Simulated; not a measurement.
# Ca4Au: a trial structure relaxed, part 3 of 3

Aim: relax a trial structure of Ca4Au and see where it ends.

DFT PBE, scalar-relativistic, plane waves, PAW. The steps go on from the part before.

### Step 4. Final relaxation

The end of the coarse run is made exact in the group found at a tolerance of 0.06 Å and reduced to its primitive cell.

input.yaml reads:

```yaml
crystal:
  lattice:
    - [-3.5713402573, 3.5713402573, 3.5713402573]
    - [3.5713402573, -3.5713402573, 3.5713402573]
    - [3.5713402573, 3.5713402573, -3.5713402573]
  atoms:
    - { symbol: Ca, position: [0.0, 0.0, 0.5] }
    - { symbol: Ca, position: [0.5, 0.0, 0.0] }
    - { symbol: Ca, position: [0.0, 0.5, 0.0] }
    - { symbol: Ca, position: [0.5, 0.5, 0.5] }
    - { symbol: Au, position: [0.0, 0.0, 0.0] }
basis:
  ecutwfc: 420
kpoints:
  mp_grid: { grid: [8, 8, 8] }
hamiltonian:
  xc: pbe
scf:
  occupations: { method: gaussian, width: 0.1 }
output:
  forces: true
  stress: true
  eigenvalues: true
  write_density: true
  write_potential: true
  elf: true
  volumetric_format: npy
relax:
  adjacent_minimum: "off"
  f_tol: 0.01
  max_steps: 80
  cell: { stress_tol: 0.05 }
```

Launch:

```console
dft run input.yaml --threads 1 --pin off --max-ram 2560MiB --backend cpu --events-out ev --progress --plain --runs-dir out
```

Output:

```text
Warning: RAYON_NUM_THREADS=1 ignored (pool sized by the plan → 1); use --threads N
Engine: dft, aarch64-unknown-linux-gnu
Pseudopotentials: kind: paw
Pseudopotential: Ca, paw, valence charge 10, recommended cutoff 420 eV (normal), Ca.paw
Pseudopotential: Au, paw, valence charge 19, recommended cutoff 420 eV (normal), Au.paw
Functional definition: PBE
  parameter kappa = 0.804
  parameter beta = 0.06672455060314922
  exchange = pbe_x(kappa = kappa, mu = beta*pi^2/3)
  correlation = pbe_c(beta = beta)
Crystal: 5 atoms, lattice volume = 182.202 Å³
Basis set: ecut = 420 eV, 3559 PW (Γ), exchange–correlation on 90×90×90 points (8 copies of the dense FFT grid, shifted against one another)
Bands: 36, of which v1, the nominal top of the filled ones, is band 30 counted from 1 (29 counted from 0)
Symmetry: 48 space group operations
Space group: Im-3m (ITA 229), of the structure as read, at distance tolerance 5.7e-5 Å
k-points: 29 of 512
Non-local potential: Ca, projectors of the file, l = 0: 3, l = 1: 2, l = 2: 2
Non-local potential: Au, projectors of the file, l = 0: 3, l = 1: 2, l = 2: 2, l = 3: 1
PAW form: soft (Blöchl's): semilocal exchange-correlation on the pseudo side does not see the compensation charge
PAW one-centre angular grid: Ca, 110 points (default); XC on 64 Gauss nodes
PAW one-centre angular grid: Au, 590 points (default); XC on 64 Gauss nodes
Initial density: superposition of atomic densities (neutral atoms: chi_scale 0, normalization atom), corrected by the library's trained network
Initial wavefunctions: pseudopotential atomic-orbital guess
Functional: x = pbe(κ = 0.804, μ = 0.2195149727645171), c = pbe(β = 0.06672455060314922)
SCF iter   1: F=—  HF=-20417.707615 eV  |F-HF|=—  |Δ(HF+E_count)|=         —  Δρ=1.85e-3  dr2=1.20e-2  ethr=1.77e-3  ⟨swp⟩=9.2  Hψ=4929  notcnv=0
preconditioner: auto → Kerker (q_TF=auto, 2.261 Å⁻¹)  [metal: Δε(μ)=0.022 eV  Ē_g=4.391 eV  σ=0.100 eV  W_gap=0.13  n_scr=42 (ndim 8)  ℏωp=12.0 eV  f_vac=0.000  D(μ)=4.84/eV (n_scr^D=42)]
SCF iter   2: F=—  HF=-20417.708663 eV  |F-HF|=—  |Δ(HF+E_count)|=   1.05e-3  Δρ=1.29e-3  dr2=7.08e-3  ethr=2.03e-5  ⟨swp⟩=2.0  Hψ=1347  notcnv=0
SCF iter   3: F=—  HF=-20417.708150 eV  |F-HF|=—  |Δ(HF+E_count)|=   5.13e-4  Δρ=4.37e-4  dr2=5.64e-4  ethr=1.20e-5  ⟨swp⟩=2.2  Hψ=1146  notcnv=0
SCF iter   4: F=—  HF=-20417.708165 eV  |F-HF|=—  |Δ(HF+E_count)|=   1.48e-5  Δρ=1.90e-4  dr2=1.23e-4  ethr=9.55e-7  ⟨swp⟩=2.0  Hψ=1289  notcnv=0
SCF iter   5: F=—  HF=-20417.708155 eV  |F-HF|=—  |Δ(HF+E_count)|=   9.55e-6  Δρ=8.49e-5  dr2=2.57e-5  ethr=2.09e-7  ⟨swp⟩=1.8  Hψ=1053  notcnv=0
SCF iter   6: F=—  HF=-20417.708299 eV  |F-HF|=—  |Δ(HF+E_count)|=   1.44e-4  Δρ=1.40e-5  dr2=8.12e-7  ethr=4.35e-8  ⟨swp⟩=2.0  Hψ=1096  notcnv=0
SCF iter   7: F=—  HF=-20417.708299 eV  |F-HF|=—  |Δ(HF+E_count)|=   9.75e-9  Δρ=5.27e-6  dr2=1.48e-7  ethr=1.38e-9  ⟨swp⟩=1.9  Hψ=1082  notcnv=0
SCF iter   8: F=-20417.708299 eV  HF=-20417.708299 eV  |F-HF|=1.76e-9  |Δ(HF+E_count)|=   1.73e-8  Δρ=1.36e-6  dr2=5.14e-9  ethr=1.69e-10  ⟨swp⟩=13.9  Hψ=6956  notcnv=0
SCF 1 converged in 8 iterations: F = -20417.708299 eV  dr2 = 5.14e-9
relax step   1: F+E_penalty+E_count = -20417.70829863 eV  Δ(F+E_penalty+E_count) = +0.000e0 eV  max|allowed force component| = 1.946e-29 eV/Å  Δτ_max = 0.0000 Å  P = +0.331 GPa  Ω = 182.202 Å³  (8 SCF iters, dr2 threshold 1.00e-7 eV, accepted)
Crystal: 5 atoms, lattice volume = 184.103 Å³
Initial density: handed on by an earlier stage of this run
Initial wavefunctions: those handed on with the density
iter 1 solved again at ethr=8.73e-6 eV; its pass at ethr=3.10e-3 eV (dr2=5.15e-3 eV) is discarded
SCF iter   1: F=—  HF=-20417.712316 eV  |F-HF|=—  |Δ(HF+E_count)|=         —  Δρ=1.25e-3  dr2=8.04e-3  ethr=8.73e-6  ⟨swp⟩=2.0  Hψ=5045  notcnv=0
eigensolver tolerance schedule calibrated: the retry pair's looser diagonalisation under-reported the residual by θ = 0.36 (0.14/decade); ethr = c·dr2/N_el runs at the constant in force after the calibration composes with the one it found (an armed cap, an earlier calibration), c = 5.0e-2
preconditioner: auto → Kerker (q_TF=auto, 2.257 Å⁻¹)  [metal: Δε(μ)=0.014 eV  Ē_g=4.378 eV  σ=0.100 eV  W_gap=0.08  n_scr=42 (ndim 8)  ℏωp=11.9 eV  f_vac=0.000  D(μ)=4.89/eV (n_scr^D=42)]
SCF iter   2: F=—  HF=-20417.710734 eV  |F-HF|=—  |Δ(HF+E_count)|=   1.58e-3  Δρ=4.46e-4  dr2=8.54e-4  ethr=6.86e-6  ⟨swp⟩=2.0  Hψ=1292  notcnv=0
SCF iter   3: F=—  HF=-20417.710557 eV  |F-HF|=—  |Δ(HF+E_count)|=   1.77e-4  Δρ=1.99e-4  dr2=1.28e-4  ethr=7.29e-7  ⟨swp⟩=2.0  Hψ=1316  notcnv=0
SCF iter   4: F=—  HF=-20417.710636 eV  |F-HF|=—  |Δ(HF+E_count)|=   7.83e-5  Δρ=4.18e-5  dr2=4.21e-6  ethr=1.09e-7  ⟨swp⟩=2.0  Hψ=1907  notcnv=0
SCF iter   5: F=—  HF=-20417.710636 eV  |F-HF|=—  |Δ(HF+E_count)|=   2.92e-7  Δρ=1.34e-5  dr2=4.97e-7  ethr=3.59e-9  ⟨swp⟩=2.0  Hψ=1878  notcnv=0
SCF iter   6: F=-20417.710636 eV  HF=-20417.710636 eV  |F-HF|=1.61e-8  |Δ(HF+E_count)|=   2.31e-8  Δρ=2.63e-6  dr2=2.73e-8  ethr=2.34e-10  ⟨swp⟩=10.5  Hψ=6805  notcnv=0
SCF 2 converged in 6 iterations: F = -20417.710636 eV  dr2 = 2.73e-8
relax step   2: F+E_penalty+E_count = -20417.71063584 eV  Δ(F+E_penalty+E_count) = -2.337e-3 eV  max|allowed force component| = 2.261e-29 eV/Å  Δτ_max = 0.0000 Å  P = +0.086 GPa  Ω = 184.103 Å³  energy of the carried Pulay correction = -1.293e-4 eV  (6 SCF iters, dr2 threshold 2.75e-7 eV, accepted)
Crystal: 5 atoms, lattice volume = 184.784 Å³
iter 1 solved again at ethr=1.12e-6 eV; its pass at ethr=3.10e-3 eV (dr2=6.63e-4 eV) is discarded
SCF iter   1: F=—  HF=-20417.710868 eV  |F-HF|=—  |Δ(HF+E_count)|=         —  Δρ=4.43e-4  dr2=1.01e-3  ethr=1.12e-6  ⟨swp⟩=2.0  Hψ=4918  notcnv=0
preconditioner: auto → Kerker (q_TF=auto, 2.256 Å⁻¹)  [metal: Δε(μ)=0.010 eV  Ē_g=4.338 eV  σ=0.100 eV  W_gap=0.06  n_scr=42 (ndim 8)  ℏωp=11.9 eV  f_vac=0.000  D(μ)=4.89/eV (n_scr^D=42)]
SCF iter   2: F=—  HF=-20417.710677 eV  |F-HF|=—  |Δ(HF+E_count)|=   1.91e-4  Δρ=1.57e-4  dr2=1.06e-4  ethr=1.12e-6  ⟨swp⟩=2.0  Hψ=1270  notcnv=0
SCF iter   3: F=—  HF=-20417.710636 eV  |F-HF|=—  |Δ(HF+E_count)|=   4.11e-5  Δρ=7.06e-5  dr2=1.60e-5  ethr=1.79e-7  ⟨swp⟩=2.0  Hψ=1273  notcnv=0
SCF iter   4: F=—  HF=-20417.710776 eV  |F-HF|=—  |Δ(HF+E_count)|=   1.40e-4  Δρ=1.50e-5  dr2=5.45e-7  ethr=2.71e-8  ⟨swp⟩=2.0  Hψ=1901  notcnv=0
SCF iter   5: F=—  HF=-20417.710777 eV  |F-HF|=—  |Δ(HF+E_count)|=   4.02e-8  Δρ=4.89e-6  dr2=6.48e-8  ethr=9.24e-10  ⟨swp⟩=2.0  Hψ=1319  notcnv=0
SCF iter   6: F=-20417.710777 eV  HF=-20417.710777 eV  |F-HF|=2.04e-9  |Δ(HF+E_count)|=   3.62e-9  Δρ=9.53e-7  dr2=3.48e-9  ethr=3.17e-11  ⟨swp⟩=8.2  Hψ=5781  notcnv=0
SCF 3 converged in 6 iterations: F = -20417.710777 eV  dr2 = 3.48e-9
relax step   3: F+E_penalty+E_count = -20417.71077650 eV  Δ(F+E_penalty+E_count) = -1.407e-4 eV  max|allowed force component| = 1.820e-29 eV/Å  Δτ_max = 0.0000 Å  P = +0.002 GPa  Ω = 184.784 Å³  energy of the carried Pulay correction = -1.752e-4 eV  (6 SCF iters, dr2 threshold 1.87e-8 eV, accepted)
Initial wavefunctions: pseudopotential atomic-orbital guess (no wavefunctions were taken with the density)
iter 1 solved again at ethr=4.45e-7 eV; its pass at ethr=3.10e-3 eV (dr2=2.63e-4 eV) is discarded
SCF iter   1: F=—  HF=-20417.710702 eV  |F-HF|=—  |Δ(HF+E_count)|=         —  Δρ=8.12e-5  dr2=3.22e-7  ethr=4.45e-7  ⟨swp⟩=4.1  Hψ=7579  notcnv=0
eigensolver tolerance schedule: the retry pair's looser diagonalisation over-reported the residual by 814.45 of it (diagonalisation noise at 0.13 of the residual, at the tolerance the schedule requests for it); recorded, not acted on — ethr = c·dr2/N_el stays at c = 1.0e-1
preconditioner: auto → Kerker (q_TF=auto, 2.256 Å⁻¹)  [metal: Δε(μ)=0.010 eV  Ē_g=4.321 eV  σ=0.100 eV  W_gap=0.06  n_scr=42 (ndim 8)  ℏωp=11.9 eV  f_vac=0.000  D(μ)=4.88/eV (n_scr^D=42)]
SCF iter   2: F=—  HF=-20417.710917 eV  |F-HF|=—  |Δ(HF+E_count)|=   2.15e-4  Δρ=4.11e-5  dr2=8.29e-8  ethr=5.46e-10  ⟨swp⟩=2.3  Hψ=1822  notcnv=0
SCF iter   3: F=—  HF=-20417.710945 eV  |F-HF|=—  |Δ(HF+E_count)|=   2.80e-5  Δρ=2.59e-6  dr2=4.87e-9  ethr=1.40e-10  ⟨swp⟩=2.2  Hψ=1426  notcnv=0
SCF iter   4: F=—  HF=-20417.710945 eV  |F-HF|=—  |Δ(HF+E_count)|=   7.93e-8  Δρ=3.21e-7  dr2=1.82e-10  ethr=8.26e-12  ⟨swp⟩=2.0  Hψ=1793  notcnv=0
SCF iter   5: F=-20417.710945 eV  HF=-20417.710945 eV  |F-HF|=5.46e-11  |Δ(HF+E_count)|=  2.91e-11  Δρ=1.31e-7  dr2=2.01e-11  ethr=1.00e-12  ⟨swp⟩=7.6  Hψ=4963  notcnv=0
SCF 4 converged in 5 iterations: F = -20417.710945 eV  dr2 = 2.01e-11
relax step   4: F+E_penalty+E_count = -20417.71094547 eV  Δ(F+E_penalty+E_count) = -1.690e-4 eV  max|allowed force component| = 2.198e-29 eV/Å  Δτ_max = 0.0000 Å  P = +0.002 GPa  Ω = 184.784 Å³  stress off target by 1.55e-3 GPa  SCF on the basis re-selected at this cell (its energy is not comparable with the rows above)  (5 SCF iters)
basis re-selected at this cell: Δ(F+E_penalty+E_count) = -1.690e-4 eV, ΔP = -0.000 GPa vs the last step (what re-selecting the basis moved, of the pressure what is left beyond the Pulay correction that the steps carried, after the strain that the cell walked since its last selection, with what the two solves' SCF thresholds leave and, on support functions, any second-order correction that the steps lacked; it is no measure of the basis error at this ecutwfc). This SCF's stress stands 1.55e-3 GPa from its target on what of the cell is left free (relax.cell.stress_tol is 5.00e-2 GPa) and its largest allowed force component is 2.20e-29 eV/Å (relax.f_tol is 1.00e-2 eV/Å): within both
SCF converged after 5 iterations
Free energy (F): -20417.710945 eV
Harris-Foulkes:  -20417.710945 eV  (|F-HF|=5.46e-11)
Internal energy: -20417.686546 eV  (E = F + TS)
E sigma→0 (E₀):  -20417.698746 eV
Entropy (-TS):   -0.024400 eV (-4.880 meV/atom)
Fermi energy:    6.334257 eV
--- Per-component energies (eV) ---
  E_band       = -1131.867966
  E_kinetic    = 1709.905133
  E_local      = -7074.818172  (includes V_loc(G=0)·N_el)
  E_nonlocal   = 325.646296
  E_hartree    = 2740.792316
  E_xc         = -773.902165
  E_vxc        = -955.770445  (∫ρ·V_xc dr)
  E_paw        = -13138.468950  (= ΣΔE_a)
  E_vpaw       = -618.416732  (= ΣTr[D̂ρ^β])
  E_aug_tail   = 0.001385  (compensation charges beyond the density's cutoff)
  E_ewald      = -4206.842389
  E_smearing   = -0.024400  (= −TS)
  E_closure    = -0.000000  (closes the sum)
  Σ components = -20417.710945   (vs F -20417.710945, Δ=0.00e0)
--- Forces (eV/Å), atoms counted from 1 ---
  atom   1  Ca     0.00000000     0.00000000    -0.00000000
  atom   2  Ca     0.00000000    -0.00000000    -0.00000000
  atom   3  Ca     0.00000000    -0.00000000     0.00000000
  atom   4  Ca     0.00000000     0.00000000     0.00000000
  atom   5  Au    -0.00000000     0.00000000     0.00000000
  max |Σ_I F_I| component: 6.26e-29 eV/Å
--- Stress (GPa, compression-positive) ---
        0.001554       0.000000       0.000000
       -0.000000       0.001554      -0.000000
        0.000000       0.000000       0.001554
  P = ⅓ Tr σ = 0.0016 GPa (0.016 kbar)
--- Band table (eV; the first three rows and the last of 29) ---
  k-point 0: bands = ["-99.6512", "-51.0502", "-51.0502", "-51.0502", "-35.6651", "-35.6372", "-35.6372", "-35.6372", "-16.7638", "-16.7638", "-16.7638", "-16.7163", "-16.7163", "-16.7163", "-16.5844", "-16.5844", "-16.5640", "-16.5640", "-16.5640", "-16.4811", "1.0076", "1.6263", "1.6263", "1.6263", "1.8126", "1.8126", "4.5572", "6.3835", "6.3835", "7.4027", "7.4027", "7.4027", "7.6326", "7.6326", "7.6326", "7.6681"]
  k-point 1: bands = ["-99.6512", "-51.0502", "-51.0502", "-51.0502", "-35.6640", "-35.6382", "-35.6372", "-35.6372", "-16.7615", "-16.7612", "-16.7569", "-16.7149", "-16.7142", "-16.7100", "-16.5911", "-16.5874", "-16.5701", "-16.5689", "-16.5623", "-16.4864", "1.0931", "1.6299", "1.6426", "1.6569", "1.8203", "1.8226", "4.5497", "6.3101", "6.3152", "6.9965", "7.0383", "7.3400", "7.5245", "7.6742", "7.8099", "7.8300"]
  k-point 2: bands = ["-99.6512", "-51.0502", "-51.0502", "-51.0502", "-35.6609", "-35.6412", "-35.6372", "-35.6372", "-16.7562", "-16.7554", "-16.7372", "-16.7095", "-16.7072", "-16.6921", "-16.6103", "-16.5970", "-16.5866", "-16.5823", "-16.5572", "-16.5005", "1.3076", "1.6387", "1.7078", "1.7344", "1.8400", "1.8474", "4.4554", "5.9386", "6.1610", "6.4988", "6.9478", "7.2728", "7.3291", "7.6873", "7.8145", "8.0568"]
  k-point 28: bands = ["-99.6512", "-51.0502", "-51.0502", "-51.0502", "-35.6507", "-35.6507", "-35.6507", "-35.6237", "-16.7858", "-16.7858", "-16.7241", "-16.7241", "-16.7241", "-16.7014", "-16.5984", "-16.5984", "-16.5984", "-16.5220", "-16.5220", "-16.5220", "1.8774", "1.8774", "1.8774", "1.8995", "1.8995", "2.4930", "4.7144", "4.7144", "4.7144", "6.0836", "6.0836", "6.8727", "6.8727", "6.8727", "7.7824", "7.7824"]
--- Relaxed structure (3 steps of the walk, 3 accepted, 1 SCFs on fresh bases) ---
  F+E_penalty+E_count = -20417.71094547 eV   max|allowed force component| = 2.198e-29 eV/Å   (the final SCF, on the basis selected at the relaxed cell)
  cell:  # Å, volume = 184.7838 Å³
    - [-3.5881281768728064, 3.5881281768728064, 3.5881281768728064]
    - [3.5881281768728064, -3.5881281768728064, 3.5881281768728064]
    - [3.5881281768728064, 3.5881281768728064, -3.5881281768728064]
  atoms:
    - { symbol: Ca, position: [0.0, 0.0, 0.5] }
    - { symbol: Ca, position: [0.5, 0.0, 0.0] }
    - { symbol: Ca, position: [0.0, 0.5, 0.0] }
    - { symbol: Ca, position: [0.5, 0.5, 0.5] }
    - { symbol: Au, position: [-4.213075934268933e-37, 2.5067801806878612e-36, 1.5237291293993157e-36] }
```

Wall time 32 s (1 thread of Arm Neoverse V2, shared host); peak memory 0.49 GiB.

Relaxation path:

```csv
step,energy from step 1 (eV/cell),largest force component (eV/Å),pressure (GPa),volume (Å³)
1,0.0000,0.0000,0.33,182.20
2,-0.0023,0.0000,0.09,184.10
3,-0.0025,0.0000,0.00,184.78
4,-0.0026,0.0000,0.00,184.78
```

Step 1 is the start. Step 4 repeats the geometry before it on a plane-wave basis chosen anew for that cell, so its energy need not be comparable with the rows above.

Lengths and angles in the start's conventional setting:

|  | before | after | change |
| --- | --- | --- | --- |
| a (Å) | 7.143 | 7.176 | +0.5 % |
| b (Å) | 7.143 | 7.176 | +0.5 % |
| c (Å) | 7.143 | 7.176 | +0.5 % |
| volume (Å³/atom) | 36.44 | 36.96 | +1.4 % |
| shortest distance (Å) | 3.093 | 3.107 | +0.5 % |
| space group (0.01 Å) | Im-3m | Im-3m | same |

Forces and stress were held to the start's 48 operations: a distortion of lower symmetry was not tested.

The maps below are laid out on this run's own conventional cell (a, b, c = 7.176, 7.176, 7.176 Å).

Density in a lattice plane of the grid's cell (edges 7.18 and 7.18 Å, at 0.250 of the third edge), which holds Ca.

Values in e/Å³, 12 rows by 12 columns:
```
0.08 0.08 0.09 0.13 0.07 0.04 0.04 0.04 0.07 0.13 0.09 0.08
0.07 0.09 0.85 2.74 0.84 0.07 0.05 0.07 0.85 2.74 0.84 0.09
0.05 0.13 2.74 6.95 2.74 0.13 0.05 0.13 2.74 6.95 2.74 0.13
0.05 0.07 0.84 2.74 0.85 0.09 0.07 0.09 0.84 2.74 0.85 0.07
0.04 0.04 0.07 0.13 0.09 0.08 0.08 0.08 0.09 0.13 0.07 0.04
0.04 0.04 0.05 0.05 0.07 0.08 0.09 0.08 0.07 0.05 0.05 0.04
0.04 0.04 0.07 0.13 0.09 0.08 0.08 0.08 0.09 0.13 0.07 0.04
0.05 0.07 0.85 2.74 0.84 0.09 0.07 0.09 0.85 2.74 0.84 0.07
0.05 0.13 2.74 6.94 2.74 0.13 0.05 0.13 2.74 6.95 2.74 0.13
0.07 0.09 0.84 2.74 0.85 0.07 0.05 0.07 0.84 2.74 0.85 0.09
0.08 0.08 0.09 0.13 0.07 0.04 0.04 0.04 0.07 0.13 0.09 0.08
0.09 0.08 0.07 0.05 0.05 0.04 0.04 0.04 0.05 0.05 0.07 0.08
```
Columns run along the first of these edges and rows up along the second, over one cell in 12 and 12 even steps from the bottom left corner. Atoms in the plane (fractional): Ca at (0.25, 0.75), Ca at (0.75, 0.25), Ca at (0.75, 0.75), Ca at (0.25, 0.25).

ELF in the same plane.

Ten even steps from ' ' (0.05) to '@' (0.85):
```
====--::..        ..--==++==--..          ::--==
==--..    ..::..      ::==::      ..::..    ..--
--::  ..++%%@@%%**..  ..::..  ..**%%@@%%++..  ::
::    ==@@@@@@@@@@++    ..    ++@@@@@@@@@@==    
..    **@@@@%%@@@@**    ..    **@@@@%%@@@@**    
..    ++@@@@@@@@@@==    ::    ==@@@@@@@@@@++    
::..  ..**%%@@%%++..  ::--::  ..++%%@@%%**..  ..
==::      ..::..    ..--==--..    ..::..      ::
++==--..        ..::--======--::          ..--==
++++==--::......--==============--......::--==++
++==--..          ::--======--::..        ..--==
==::      ..::..    ..--==--..    ..::..      ::
::..  ..**%%@@%%++..  ::--::  ..++%%@@%%**..  ..
..    ++@@@@@@@@@@==    ::    ==@@@@@@@@@@++    
..    **@@@@%%@@@@**    ..    **@@@@%%@@@@**    
::    ==@@@@@@@@@@++    ..    ++@@@@@@@@@@==    
--::  ..++%%@@%%**..  ..::..  ..**%%@@%%++..  ::
==--..    ..::..      ::==::      ..::..    ..--
====--::          ..--==++==--..        ..::--==
========--......::--==++++++==--::......--======
```
Columns run along the first of these edges and rows up along the second, over one cell in 24 and 20 even steps from the bottom left corner. Atoms in the plane (fractional): Ca at (0.25, 0.75), Ca at (0.75, 0.25), Ca at (0.75, 0.75), Ca at (0.25, 0.25).

Both are smooth fields of the valence electrons: close to the nuclei they are not physical.

Maxima of ELF outside the ion cores: 0.52 between the atoms, 2.6 Å from Ca.

### Step 5. Changed: mp_grid.grid [10, 10, 10]

input.yaml reads:

```yaml
crystal:
  lattice:
    - [-3.5881281769, 3.5881281769, 3.5881281769]
    - [3.5881281769, -3.5881281769, 3.5881281769]
    - [3.5881281769, 3.5881281769, -3.5881281769]
  atoms:
    - { symbol: Ca, position: [0.0, 0.0, 0.5] }
    - { symbol: Ca, position: [0.5, 0.0, 0.0] }
    - { symbol: Ca, position: [0.0, 0.5, 0.0] }
    - { symbol: Ca, position: [0.5, 0.5, 0.5] }
    - { symbol: Au, position: [0.0, 0.0, 0.0] }
basis:
  ecutwfc: 420
kpoints:
  mp_grid: { grid: [10, 10, 10] }
hamiltonian:
  xc: pbe
scf:
  occupations: { method: gaussian, width: 0.1 }
output:
  forces: true
  eigenvalues: true
  stress: true
```

Launch:

```console
dft run input.yaml --threads 1 --pin off --max-ram 2560MiB --backend cpu --events-out ev --progress --plain --runs-dir out
```

Output, cut to the lines that bear on the results:

```text
Warning: RAYON_NUM_THREADS=1 ignored (pool sized by the plan → 1); use --threads N
[...]
[... 4 set-up lines as earlier in the session ...]
[...]
Crystal: 5 atoms, lattice volume = 184.784 Å³
[...]
  atom   2  Ca     0.00000000    -0.00000000     0.00000000
  atom   3  Ca     0.00000000    -0.00000000     0.00000000
  atom   4  Ca     0.00000000     0.00000000     0.00000000
  atom   5  Au    -0.00000000     0.00000000     0.00000000
[...]
--- Stress (GPa, compression-positive) ---
       -0.003482       0.000000       0.000000
        0.000000      -0.003482       0.000000
       -0.000000       0.000000      -0.003482
  P = ⅓ Tr σ = -0.0035 GPa (-0.035 kbar)
--- Band table (eV; the first three rows and the last of 47) ---
[...]
```

Run time: 11 s. Hardware: 1 thread of Arm Neoverse V2, shared host; peak memory 0.53 GiB.

| run | ending | energy change | pressure (GPa) | gap (eV) | force (eV/Å) | cycles | time |
| --- | --- | --- | --- | --- | --- | --- | --- |
| step 4 | converged | 0 | 0.0 | 0.00 | 0.00 | - | 32 s |
| variant | converged | -0.2 meV/atom | 0.0 | 0.00 | 0.00 | 8 | 11 s |

Changing the k-point mesh hardly moves the energy: -0.2 meV/atom.

### Step 6. Outcome

What follows sums up all 3 parts. Changes of volume or cell count from the first structure of part 1.

| quantity | value |
| --- | --- |
| symmetry at the end (tolerance 0.05 Å) | space group Im-3m (No. 229) |
| conventional cell | a = 7.176 Å, b = 7.176 Å, c = 7.176 Å, α = 90.00°, β = 90.00°, γ = 90.00° |
| volume | 36.96 Å³/atom |
| energy over the elements | -0.19 eV/atom |
| gap on the mesh | none (metal) |

In words: The space group Im-3m (No. 229) is kept, and the volume per atom grows by 57.4 % from the first guess. A negative formation energy is needed for stability but isn't enough; other structures and compounds were not set against it here. No finished test with a distortion of lower symmetry is shown, so the end may be a saddle point. Spin-orbit coupling is left out for Au.
